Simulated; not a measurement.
# TiCo2: how settings move the results, part 2 of 4

Aim, for TiCo2: sweep the SCF method.

DFT r2SCAN, scalar-relativistic, plane waves, PAW. The steps go on from the part before.

### 4 SCF method set to msr1

input.yaml reads:

```yaml
crystal:
  lattice:
    - [0.0, 3.352, 3.352]
    - [3.352, 0.0, 3.352]
    - [3.352, 3.352, 0.0]
  atoms:
    - { symbol: Ti, position: [0.5, 0.5, 0.5], spin: -0.73 }
    - { symbol: Ti, position: [0.75, 0.75, 0.75], spin: -0.73 }
    - { symbol: Co, position: [0.125, 0.125, 0.125], spin: 1.71 }
    - { symbol: Co, position: [0.625, 0.125, 0.125], spin: 1.71 }
    - { symbol: Co, position: [0.125, 0.125, 0.625], spin: 1.71 }
    - { symbol: Co, position: [0.125, 0.625, 0.125], spin: 1.71 }
basis:
  ecutwfc: 500
kpoints:
  mp_grid: { grid: [10, 10, 10] }
hamiltonian:
  xc: r2scan
scf:
  occupations: { method: gaussian, width: 0.1 }
  mixing: { algorithm: msr1 }
  max_iter: 120
  lower_state_search: "off"
  initial_density: { chi_scale: 0, normalization: atom }
output:
  forces: true
  stress: true
  eigenvalues: true
  populations: true
magnetization:
  spin_polarized: true
```

Launch:

```console
dft run input.yaml --threads 1 --pin off --max-ram 2560MiB --backend cpu --events-out ev --progress --plain --runs-dir out
```

Log:

```text
Warning: RAYON_NUM_THREADS=1 ignored (pool sized by the plan → 1); use --threads N
Engine: dft, x86_64-unknown-linux-gnu
Pseudopotentials: kind: paw
Pseudopotential: Ti, paw, valence charge 12, recommended cutoff 500 eV (meta_gga), Ti.paw
Pseudopotential: Co, paw, valence charge 17, recommended cutoff 500 eV (meta_gga), Co.paw
Functional definition: r2SCAN
  parameter k0 = 0.174
  parameter k1 = 0.065
  parameter a1 = 4.9479
  exchange = r2scan_x(k0 = k0, k1 = k1, a1 = a1)
  correlation = r2scan_c
Crystal: 6 atoms, lattice volume = 75.326 Å³
Basis set: ecut = 500 eV, 1917 PW (Γ), exchange–correlation on 144×144×144 points (64 copies of the dense FFT grid, shifted against one another)
Bands: 61, of which v1, the nominal top of the filled ones, is band 46 counted from 1 (45 counted from 0)
Symmetry: 48 space group operations
Space group: Fd-3m (ITA 227), of the structure as read, at distance tolerance 4.2e-5 Å
Magnetic group: BNS 227.128 (UNI 1630), of the structure as read, at distance tolerance 4.2e-5 Å
k-points: 47 of 1000
Non-local potential: Ti, projectors of the file, l = 0: 3, l = 1: 2, l = 2: 3, l = 3: 1
Non-local potential: Co, projectors of the file, l = 0: 3, l = 1: 2, l = 2: 3, l = 3: 1
PAW form: soft (Blöchl's): semilocal exchange-correlation on the pseudo side does not see the compensation charge
PAW frozen core: Ti, regenerated for the run's functional (the file was generated under x = pbe(κ = 0.804, μ = 0.2195149727645171), c = pbe(β = 0.06672455060314922))
PAW frozen core: Co, regenerated for the run's functional (the file was generated under x = pbe(κ = 0.804, μ = 0.2195149727645171), c = pbe(β = 0.06672455060314922))
PAW one-centre angular grid: Ti, 590 points (default); XC on 160 Gauss nodes
PAW one-centre angular grid: Co, 590 points (default); XC on 160 Gauss nodes
Initial density: superposition of atomic densities (neutral atoms: chi_scale 0, normalization atom)
Starting moments: Σ|m| = 8.3 μB on 6 of 6 sites
Initial wavefunctions: pseudopotential atomic-orbital guess
Functional: x = r2scan, c = r2scan; τ floored in thin density (d = 2e-4 eV/Å³)
SCF iter   1: F=-25504.224457 eV  HF=-25539.401296 eV  |F-HF|=3.52e1  |Δ(HF+E_count)|=         —  Δρ=1.46e-1 (↑4.22e-2 ↓1.46e-1)  dr2=3.96e1  dr2_τ=4.32e-1  dr2_m=2.65e0  M=2.881 μB ∫|m|=4.669 μB  β_m=0.30  ethr=3.10e-3  ⟨swp⟩=4.8  Hψ=17207  notcnv=0  defer=37
preconditioner: auto → Kerker (q_TF=auto, 2.821 Å⁻¹)  [metal: Δε(μ)=0.002 eV  Ē_g=6.650 eV  σ=0.100 eV  W_gap=0.01  n_scr=26 (ndim 8)  ℏωp=28.4 eV  f_vac=0.000  D(μ)=7.31/eV (n_scr^D=88)]
spin=Collinear: Kerker preconditioning applied to the charge; magnetization (m = ρ↑ − ρ↓) channel mixes plain (no charge-response kernel on spin).
SCF iter   2: F=-25531.714300 eV  HF=-25536.582365 eV  |F-HF|=4.87e0  |Δ(HF+E_count)|=    2.82e0  Δρ=7.34e-2 (↑5.82e-2 ↓7.34e-2)  dr2=6.60e0  dr2_τ=9.65e-2  dr2_m=1.46e-1  M=4.073 μB ∫|m|=6.819 μB  β_m=1.00  ethr=3.10e-3  ⟨swp⟩=3.0  Hψ=10807  notcnv=0  defer=727
SCF iter   3: F=-25532.885009 eV  HF=-25536.443142 eV  |F-HF|=3.56e0  |Δ(HF+E_count)|=   1.39e-1  Δρ=3.11e-2 (↑1.95e-2 ↓3.11e-2)  dr2=4.32e0  dr2_τ=5.89e-2  dr2_m=7.57e-2  M=3.468 μB ∫|m|=6.504 μB  β_m=0.30  ethr=3.10e-3  ⟨swp⟩=2.4  Hψ=8690  notcnv=0  defer=679
SCF iter   4: F=-25532.467713 eV  HF=-25536.294203 eV  |F-HF|=3.83e0  |Δ(HF+E_count)|=   1.49e-1  Δρ=5.90e-2 (↑1.73e-2 ↓5.90e-2)  dr2=4.60e0  dr2_τ=6.97e-2  dr2_m=3.70e-1  M=3.953 μB ∫|m|=7.909 μB  β_m=1.00  ethr=3.10e-3  ⟨swp⟩=3.1  Hψ=10071  notcnv=0  defer=618
SCF iter   5: F=-25528.538118 eV  HF=-25536.786586 eV  |F-HF|=8.25e0  |Δ(HF+E_count)|=   4.92e-1  Δρ=7.26e-2 (↑1.97e-2 ↓7.26e-2)  dr2=9.15e0  dr2_τ=7.33e-2  dr2_m=6.17e-1  M=3.233 μB ∫|m|=6.594 μB  β_m=0.30  ethr=3.10e-3  ⟨swp⟩=3.5  Hψ=10890  notcnv=0  defer=616
SCF iter   6: F=-25535.811135 eV  HF=-25536.169041 eV  |F-HF|=3.58e-1  |Δ(HF+E_count)|=   6.18e-1  Δρ=1.83e-2 (↑5.14e-3 ↓1.83e-2)  dr2=5.46e-1  dr2_τ=4.41e-2  dr2_m=5.13e-2  M=3.789 μB ∫|m|=7.902 μB  β_m=1.00  ethr=3.10e-3  ⟨swp⟩=2.3  Hψ=8476  notcnv=0  defer=633
SCF iter   7: F=-25536.282488 eV  HF=-25536.198668 eV  |F-HF|=8.38e-2  |Δ(HF+E_count)|=   2.96e-2  Δρ=2.04e-3 (↑1.71e-3 ↓2.04e-3)  dr2=2.58e-3  dr2_τ=1.41e-3  dr2_m=1.03e-3  M=3.730 μB ∫|m|=7.904 μB  β_m=0.30  ethr=5.93e-4  ⟨swp⟩=2.0  Hψ=7463  notcnv=0  defer=641
SCF iter   8: F=-25536.265828 eV  HF=-25536.247445 eV  |F-HF|=1.84e-2  |Δ(HF+E_count)|=   4.88e-2  Δρ=5.02e-3 (↑3.01e-3 ↓5.02e-3)  dr2=3.69e-2  dr2_τ=1.92e-4  dr2_m=7.93e-3  M=3.792 μB ∫|m|=8.050 μB  β_m=1.00  ethr=2.80e-6  ⟨swp⟩=2.1  Hψ=10493  notcnv=0  defer=624
SCF iter   9: F=-25536.300461 eV  HF=-25536.266116 eV  |F-HF|=3.43e-2  |Δ(HF+E_count)|=   1.87e-2  Δρ=1.81e-3 (↑1.19e-3 ↓1.81e-3)  dr2=3.30e-3  dr2_τ=2.17e-4  dr2_m=8.36e-4  M=3.794 μB ∫|m|=8.079 μB  β_m=0.30  ethr=2.80e-6  ⟨swp⟩=2.1  Hψ=10056  notcnv=0  defer=617
SCF iter  10: F=-25536.309456 eV  HF=-25536.286113 eV  |F-HF|=2.33e-2  |Δ(HF+E_count)|=   2.00e-2  Δρ=3.39e-3 (↑2.06e-3 ↓3.39e-3)  dr2=7.72e-4  dr2_τ=8.00e-5  dr2_m=4.80e-3  M=3.840 μB ∫|m|=8.156 μB  β_m=1.00  ethr=2.80e-6  ⟨swp⟩=2.1  Hψ=8040  notcnv=0  defer=594
SCF iter  11: F=-25536.313372 eV  HF=-25536.295951 eV  |F-HF|=1.74e-2  |Δ(HF+E_count)|=   9.84e-3  Δρ=3.54e-3 (↑1.22e-3 ↓3.54e-3)  dr2=4.44e-3  dr2_τ=6.47e-5  dr2_m=3.00e-3  M=3.883 μB ∫|m|=8.238 μB  β_m=1.00  ethr=8.39e-7  ⟨swp⟩=2.0  Hψ=9960  notcnv=0  defer=593
SCF iter  12: F=-25536.277076 eV  HF=-25536.305802 eV  |F-HF|=2.87e-2  |Δ(HF+E_count)|=   9.85e-3  Δρ=6.84e-3 (↑2.14e-3 ↓6.84e-3)  dr2=5.52e-2  dr2_τ=2.98e-4  dr2_m=5.33e-3  M=3.942 μB ∫|m|=8.354 μB  β_m=1.00  ethr=8.39e-7  ⟨swp⟩=2.4  Hψ=9443  notcnv=0  defer=593
SCF iter  13: F=-25536.276570 eV  HF=-25536.312407 eV  |F-HF|=3.58e-2  |Δ(HF+E_count)|=   6.61e-3  Δρ=6.01e-3 (↑2.88e-3 ↓6.01e-3)  dr2=6.05e-2  dr2_τ=4.22e-4  dr2_m=2.07e-3  M=3.981 μB ∫|m|=8.421 μB  β_m=1.00  ethr=8.39e-7  ⟨swp⟩=2.1  Hψ=8006  notcnv=0  defer=571
SCF iter  14: F=-25536.330018 eV  HF=-25536.318145 eV  |F-HF|=1.19e-2  |Δ(HF+E_count)|=   5.74e-3  Δρ=1.45e-3 (↑6.30e-4 ↓1.45e-3)  dr2=3.02e-4  dr2_τ=2.69e-4  dr2_m=6.58e-4  M=3.978 μB ∫|m|=8.379 μB  β_m=0.30  ethr=8.39e-7  ⟨swp⟩=2.3  Hψ=10129  notcnv=0  defer=558
SCF iter  15: F=-25536.297534 eV  HF=-25536.328326 eV  |F-HF|=3.08e-2  |Δ(HF+E_count)|=   1.02e-2  Δρ=5.00e-3 (↑3.00e-3 ↓5.00e-3)  dr2=4.46e-2  dr2_τ=2.62e-4  dr2_m=2.51e-3  M=3.974 μB ∫|m|=8.321 μB  β_m=0.30  ethr=3.29e-7  ⟨swp⟩=2.4  Hψ=10368  notcnv=0  defer=553
SCF iter  16: F=-25536.329548 eV  HF=-25536.330900 eV  |F-HF|=1.35e-3  |Δ(HF+E_count)|=   2.57e-3  Δρ=2.26e-3 (↑2.26e-3 ↓1.83e-3)  dr2=8.45e-3  dr2_τ=2.27e-4  dr2_m=1.23e-3  M=4.010 μB ∫|m|=8.360 μB  β_m=0.30  ethr=3.29e-7  ⟨swp⟩=2.1  Hψ=10180  notcnv=0  defer=543
Mixer restart at iter 16: flushing history
spin-set hold released at iteration 16 (site moments' squared step at or under half its running peak, from the soft ceiling on): the magnetisation degrees of freedom join the quasi-Newton model from the next iteration; the mixer history was flushed
SCF iter  17: F=-25536.334310 eV  HF=-25536.334332 eV  |F-HF|=2.22e-5  |Δ(HF+E_count)|=   3.43e-3  Δρ=3.30e-3 (↑1.40e-3 ↓3.30e-3)  dr2=5.23e-3  dr2_τ=8.81e-5  dr2_m=2.91e-3  M=4.053 μB ∫|m|=8.419 μB  β_m=0.39  ethr=3.29e-7  ⟨swp⟩=2.1  Hψ=9842  notcnv=0  defer=543
SCF iter  18: F=-25536.335493 eV  HF=-25536.337494 eV  |F-HF|=2.00e-3  |Δ(HF+E_count)|=   3.16e-3  Δρ=2.12e-3 (↑2.12e-3 ↓1.59e-3)  dr2=5.52e-3  dr2_τ=6.44e-5  dr2_m=1.18e-3  M=4.046 μB ∫|m|=8.389 μB  β_m=0.10  ethr=3.29e-7  ⟨swp⟩=2.1  Hψ=10061  notcnv=0  defer=543
SCF iter  19: F=-25536.342266 eV  HF=-25536.339802 eV  |F-HF|=2.46e-3  |Δ(HF+E_count)|=   2.31e-3  Δρ=1.80e-3 (↑1.29e-3 ↓1.80e-3)  dr2=8.08e-5  dr2_τ=6.16e-5  dr2_m=1.58e-3  M=4.076 μB ∫|m|=8.420 μB  β_m=0.27  ethr=3.29e-7  ⟨swp⟩=2.1  Hψ=9760  notcnv=0  defer=538
SCF iter  20: F=-25536.345204 eV  HF=-25536.344728 eV  |F-HF|=4.76e-4  |Δ(HF+E_count)|=   4.93e-3  Δρ=1.08e-3 (↑5.68e-4 ↓1.08e-3)  dr2=7.66e-4  dr2_τ=1.13e-5  dr2_m=3.13e-4  M=4.105 μB ∫|m|=8.417 μB  β_m=0.62  ethr=8.78e-8  ⟨swp⟩=2.9  Hψ=10541  notcnv=0  defer=547
SCF iter  21: F=-25536.346907 eV  HF=-25536.347725 eV  |F-HF|=8.18e-4  |Δ(HF+E_count)|=   3.00e-3  Δρ=1.39e-3 (↑1.58e-4 ↓1.39e-3)  dr2=1.17e-3  dr2_τ=9.63e-6  dr2_m=3.77e-4  M=4.132 μB ∫|m|=8.411 μB  β_m=0.81  ethr=8.78e-8  ⟨swp⟩=3.0  Hψ=10930  notcnv=0  defer=536
SCF iter  22: F=-25536.347848 eV  HF=-25536.347732 eV  |F-HF|=1.16e-4  |Δ(HF+E_count)|=   7.12e-6  Δρ=4.28e-4 (↑2.04e-4 ↓4.28e-4)  dr2=4.64e-5  dr2_τ=2.27e-6  dr2_m=4.60e-5  M=4.130 μB ∫|m|=8.396 μB  β_m=0.90  ethr=8.78e-8  ⟨swp⟩=2.0  Hψ=9780  notcnv=0  defer=526
SCF iter  23: F=-25536.348035 eV  HF=-25536.348192 eV  |F-HF|=1.56e-4  |Δ(HF+E_count)|=   4.60e-4  Δρ=3.76e-4 (↑1.91e-4 ↓3.76e-4)  dr2=2.01e-4  dr2_τ=1.54e-6  dr2_m=1.58e-5  M=4.135 μB ∫|m|=8.368 μB  β_m=0.95  ethr=5.05e-8  ⟨swp⟩=2.8  Hψ=10156  notcnv=0  defer=522
SCF iter  24: F=-25536.348192 eV  HF=-25536.348235 eV  |F-HF|=4.25e-5  |Δ(HF+E_count)|=   4.30e-5  Δρ=1.47e-4 (↑1.47e-4 ↓1.41e-4)  dr2=4.33e-5  dr2_τ=1.37e-7  dr2_m=5.76e-7  M=4.138 μB ∫|m|=8.352 μB  β_m=0.87  ethr=5.05e-8  ⟨swp⟩=2.4  Hψ=9642  notcnv=0  defer=520
SCF iter  25: F=-25536.348225 eV  HF=-25536.348233 eV  |F-HF|=7.85e-6  |Δ(HF+E_count)|=   1.91e-6  Δρ=8.54e-5 (↑2.96e-5 ↓8.54e-5)  dr2=9.76e-6  dr2_τ=5.57e-8  dr2_m=6.63e-7  M=4.136 μB ∫|m|=8.345 μB  β_m=0.93  ethr=4.70e-8  ⟨swp⟩=1.8  Hψ=6682  notcnv=0  defer=520
SCF iter  26: F=-25536.348228 eV  HF=-25536.348233 eV  |F-HF|=4.70e-6  |Δ(HF+E_count)|=   7.78e-8  Δρ=6.74e-5 (↑1.64e-5 ↓6.74e-5)  dr2=5.42e-6  dr2_τ=3.78e-8  dr2_m=4.68e-7  M=4.137 μB ∫|m|=8.344 μB  β_m=0.97  ethr=1.06e-8  ⟨swp⟩=1.0  Hψ=5216  notcnv=0  defer=520
SCF iter  27: F=-25536.348232 eV  HF=-25536.348233 eV  |F-HF|=9.24e-7  |Δ(HF+E_count)|=   1.03e-7  Δρ=2.76e-5 (↑1.30e-5 ↓2.76e-5)  dr2=1.04e-6  dr2_τ=4.30e-9  dr2_m=5.74e-8  M=4.137 μB ∫|m|=8.345 μB  β_m=0.98  ethr=5.89e-9  ⟨swp⟩=1.8  Hψ=6026  notcnv=0  defer=520
SCF iter  28: F=-25536.348233 eV  HF=-25536.348233 eV  |F-HF|=1.29e-7  |Δ(HF+E_count)|=   3.38e-8  Δρ=1.09e-5 (↑4.39e-6 ↓1.09e-5)  dr2=1.47e-7  dr2_τ=2.30e-9  dr2_m=1.11e-8  M=4.137 μB ∫|m|=8.344 μB  β_m=0.97  ethr=1.14e-9  ⟨swp⟩=1.0  Hψ=5211  notcnv=0  defer=520
SCF iter  29: F=-25536.348233 eV  HF=-25536.348233 eV  |F-HF|=4.25e-9  |Δ(HF+E_count)|=   5.17e-9  Δρ=2.01e-6 (↑8.58e-7 ↓2.01e-6)  dr2=4.85e-9  dr2_τ=7.78e-11  dr2_m=4.26e-10  M=4.137 μB ∫|m|=8.344 μB  ethr=1.09e-10  ⟨swp⟩=9.6  Hψ=19740  notcnv=0
SCF 1 converged in 29 iterations: F = -25536.348233 eV  dr2 = 4.85e-9
SCF converged after 29 iterations
Magnetization: 4.1375 μB (48.0687 up, 43.9313 down)
Absolute magnetization: 8.3458 μB (∫|ρ↑−ρ↓|, with the PAW one-centre terms)
Spin contamination: 1.2117 ħ² per cell (⟨S²⟩ above its minimum at these occupations)
Per-site moments (μB) at R_I (Å): [(-0.6651424754818963, 1.1464742744061027), (-0.6651424754818962, 1.1464742744061027), (1.5542732178354968, 0.9777165463466391), (1.5542732178354972, 0.9777165463466391), (1.554273217835498, 0.9777165463466391), (1.5542732178354974, 0.9777165463466391)]
Free energy (F): -25536.348233 eV
Harris-Foulkes:  -25536.348233 eV  (|F-HF|=4.25e-9)
Internal energy: -25536.327732 eV  (E = F + TS)
E sigma→0 (E₀):  -25536.337982 eV
Entropy (-TS):   -0.020500 eV (-3.417 meV/atom)
Fermi energy:    17.249738 eV
--- Per-component energies (eV) ---
  E_band       = -1452.061659
  E_kinetic    = 2367.433315
  E_local      = -14358.453200  (includes V_loc(G=0)·N_el)
  E_nonlocal   = 1827.345499
  E_hartree    = 6103.002975
  E_xc         = -820.306949
  E_vxc        = -1191.423527  (∫ρ·V_xc dr)
  E_paw        = -8202.773888  (= ΣΔE_a)
  E_vpaw       = -2380.724149  (= ΣTr[D̂ρ^β])
  E_aug_tail   = 0.000334  (compensation charges beyond the density's cutoff)
  E_vtau       = 77.745438  (kinetic-family band-sum trace: ∫τ·v_τ [+ j·A + Jᵃ·Aᵃ] dr)
  E_ewald      = -12450.888079
  E_core_change = -1.687739  (= ΣΔE_core)
  E_smearing   = -0.020500  (= −TS)
  E_closure    = 0.000000  (closes the sum)
  Σ components = -25536.348233   (vs F -25536.348233, Δ=0.00e0)
--- Forces (eV/Å), atoms counted from 1 ---
  atom   1  Ti     0.00000000    -0.00000000     0.00000000
  atom   2  Ti     0.00000000     0.00000000    -0.00000000
  atom   3  Co     0.00000000    -0.00000000    -0.00000000
  atom   4  Co     0.00000000     0.00000000     0.00000000
  atom   5  Co     0.00000000    -0.00000000     0.00000000
  atom   6  Co     0.00000000    -0.00000000     0.00000000
  max |Σ_I F_I| component: 2.31e-18 eV/Å
--- Stress (GPa, compression-positive) ---
       -1.323007      -0.000000       0.000000
       -0.000000      -1.323007      -0.000000
        0.000000       0.000000      -1.323007
  P = ⅓ Tr σ = -1.3230 GPa (-13.230 kbar)
--- Band table (eV; the first three rows and the last of 94) ---
  k-point 0 ↑: bands = ["-83.0244", "-82.9606", "-82.9606", "-82.9606", "-45.0330", "-44.8951", "-44.8951", "-44.8951", "-44.8533", "-44.8533", "-44.7033", "-44.7033", "-44.7033", "-44.5932", "-44.5932", "-44.5932", "-42.0171", "-41.9356", "-17.2485", "-17.2485", "-17.2485", "-17.0673", "-17.0673", "-17.0673", "8.5293", "11.4423", "12.0533", "12.0533", "12.0533", "12.8619", "12.8619", "12.8619", "13.1378", "13.1378", "14.7821", "14.7821", "14.8040", "14.8040", "14.8040", "15.1536", "15.1536", "15.1536", "15.9359", "15.9359", "16.4445", "16.4445", "16.4445", "16.5345", "16.5345", "16.5345", "18.1397", "18.1397", "18.1397", "18.2532", "19.9088", "19.9088", "22.9872", "22.9872", "22.9872", "25.0214", "25.0214"]
  k-point 1 ↑: bands = ["-83.0232", "-82.9617", "-82.9606", "-82.9606", "-45.0261", "-44.8931", "-44.8921", "-44.8921", "-44.8517", "-44.8517", "-44.7066", "-44.7066", "-44.7033", "-44.6024", "-44.5944", "-44.5944", "-42.0154", "-41.9371", "-17.2505", "-17.2505", "-17.2480", "-17.0683", "-17.0652", "-17.0652", "8.6445", "11.4913", "12.0626", "12.0875", "12.0875", "12.8319", "12.8901", "12.8901", "13.1610", "13.1610", "14.6894", "14.6894", "14.7848", "14.7848", "14.8001", "15.0387", "15.0898", "15.0898", "15.8727", "15.8727", "16.3279", "16.3279", "16.4039", "16.4444", "16.8725", "16.8725", "17.4618", "18.1064", "18.1064", "18.8930", "19.8907", "19.8907", "22.3694", "22.8837", "22.8837", "25.0904", "25.0904"]
  k-point 2 ↑: bands = ["-83.0199", "-82.9650", "-82.9606", "-82.9606", "-45.0079", "-44.8859", "-44.8850", "-44.8850", "-44.8456", "-44.8456", "-44.7167", "-44.7167", "-44.7033", "-44.6289", "-44.5976", "-44.5976", "-42.0107", "-41.9413", "-17.2555", "-17.2555", "-17.2474", "-17.0706", "-17.0600", "-17.0600", "8.9805", "11.6146", "12.0967", "12.1838", "12.1838", "12.7502", "12.9636", "12.9636", "13.2406", "13.2406", "14.4357", "14.4357", "14.7253", "14.7444", "14.7444", "14.7897", "14.9516", "14.9516", "15.6002", "15.6002", "15.8071", "16.4442", "16.6294", "16.6294", "17.0758", "17.2083", "17.2083", "18.0219", "18.0219", "19.4681", "19.8553", "19.8553", "21.3767", "22.5474", "22.5474", "24.8223", "24.8223"]
  k-point 46 ↓: bands = ["-80.5233", "-80.5233", "-80.4882", "-80.4882", "-42.7387", "-42.7387", "-42.4878", "-42.4878", "-42.3938", "-42.3938", "-42.3426", "-42.3426", "-42.3382", "-42.3382", "-42.2754", "-42.2754", "-42.2047", "-42.2047", "-18.0609", "-18.0609", "-17.9231", "-17.9231", "-17.7845", "-17.7845", "11.5441", "11.5441", "12.7269", "12.7269", "14.0587", "14.0587", "14.2558", "14.2558", "14.8181", "14.8181", "15.0834", "15.0834", "15.2470", "15.2470", "15.6265", "15.6265", "15.8245", "15.8245", "16.7030", "16.7030", "17.7810", "17.7810", "17.8458", "17.8458", "18.1075", "18.1075", "18.5079", "18.5079", "19.2373", "19.2373", "19.3097", "19.3097", "19.5461", "19.5461", "22.9902", "22.9902", "26.2649"]
--- Löwdin populations: 6 sites ---
  site symbol       q [e]    m [muB]
     0     Ti     11.8268    -0.8273
     1     Ti     11.8268    -0.8273
     2     Co     16.7684     1.5362
     3     Co     16.7684     1.5362
     4     Co     16.7684     1.5362
     5     Co     16.7684     1.5362
  spilling = 0.013833 (of n_electrons = 92.000000)
```

Run time: 2 min. Hardware: 1 thread of Intel Xeon at 2.70GHz, shared host; peak memory 0.84 GiB.

Read-out: -4256.0563 eV/atom at zero smearing, pressure -1.32 GPa and no gap on the mesh. Site moments in spheres: Ti -0.67 (×2), Co +1.55 (×4) μB; cell moment 4.14 μB.

[end of part 2 of 4]
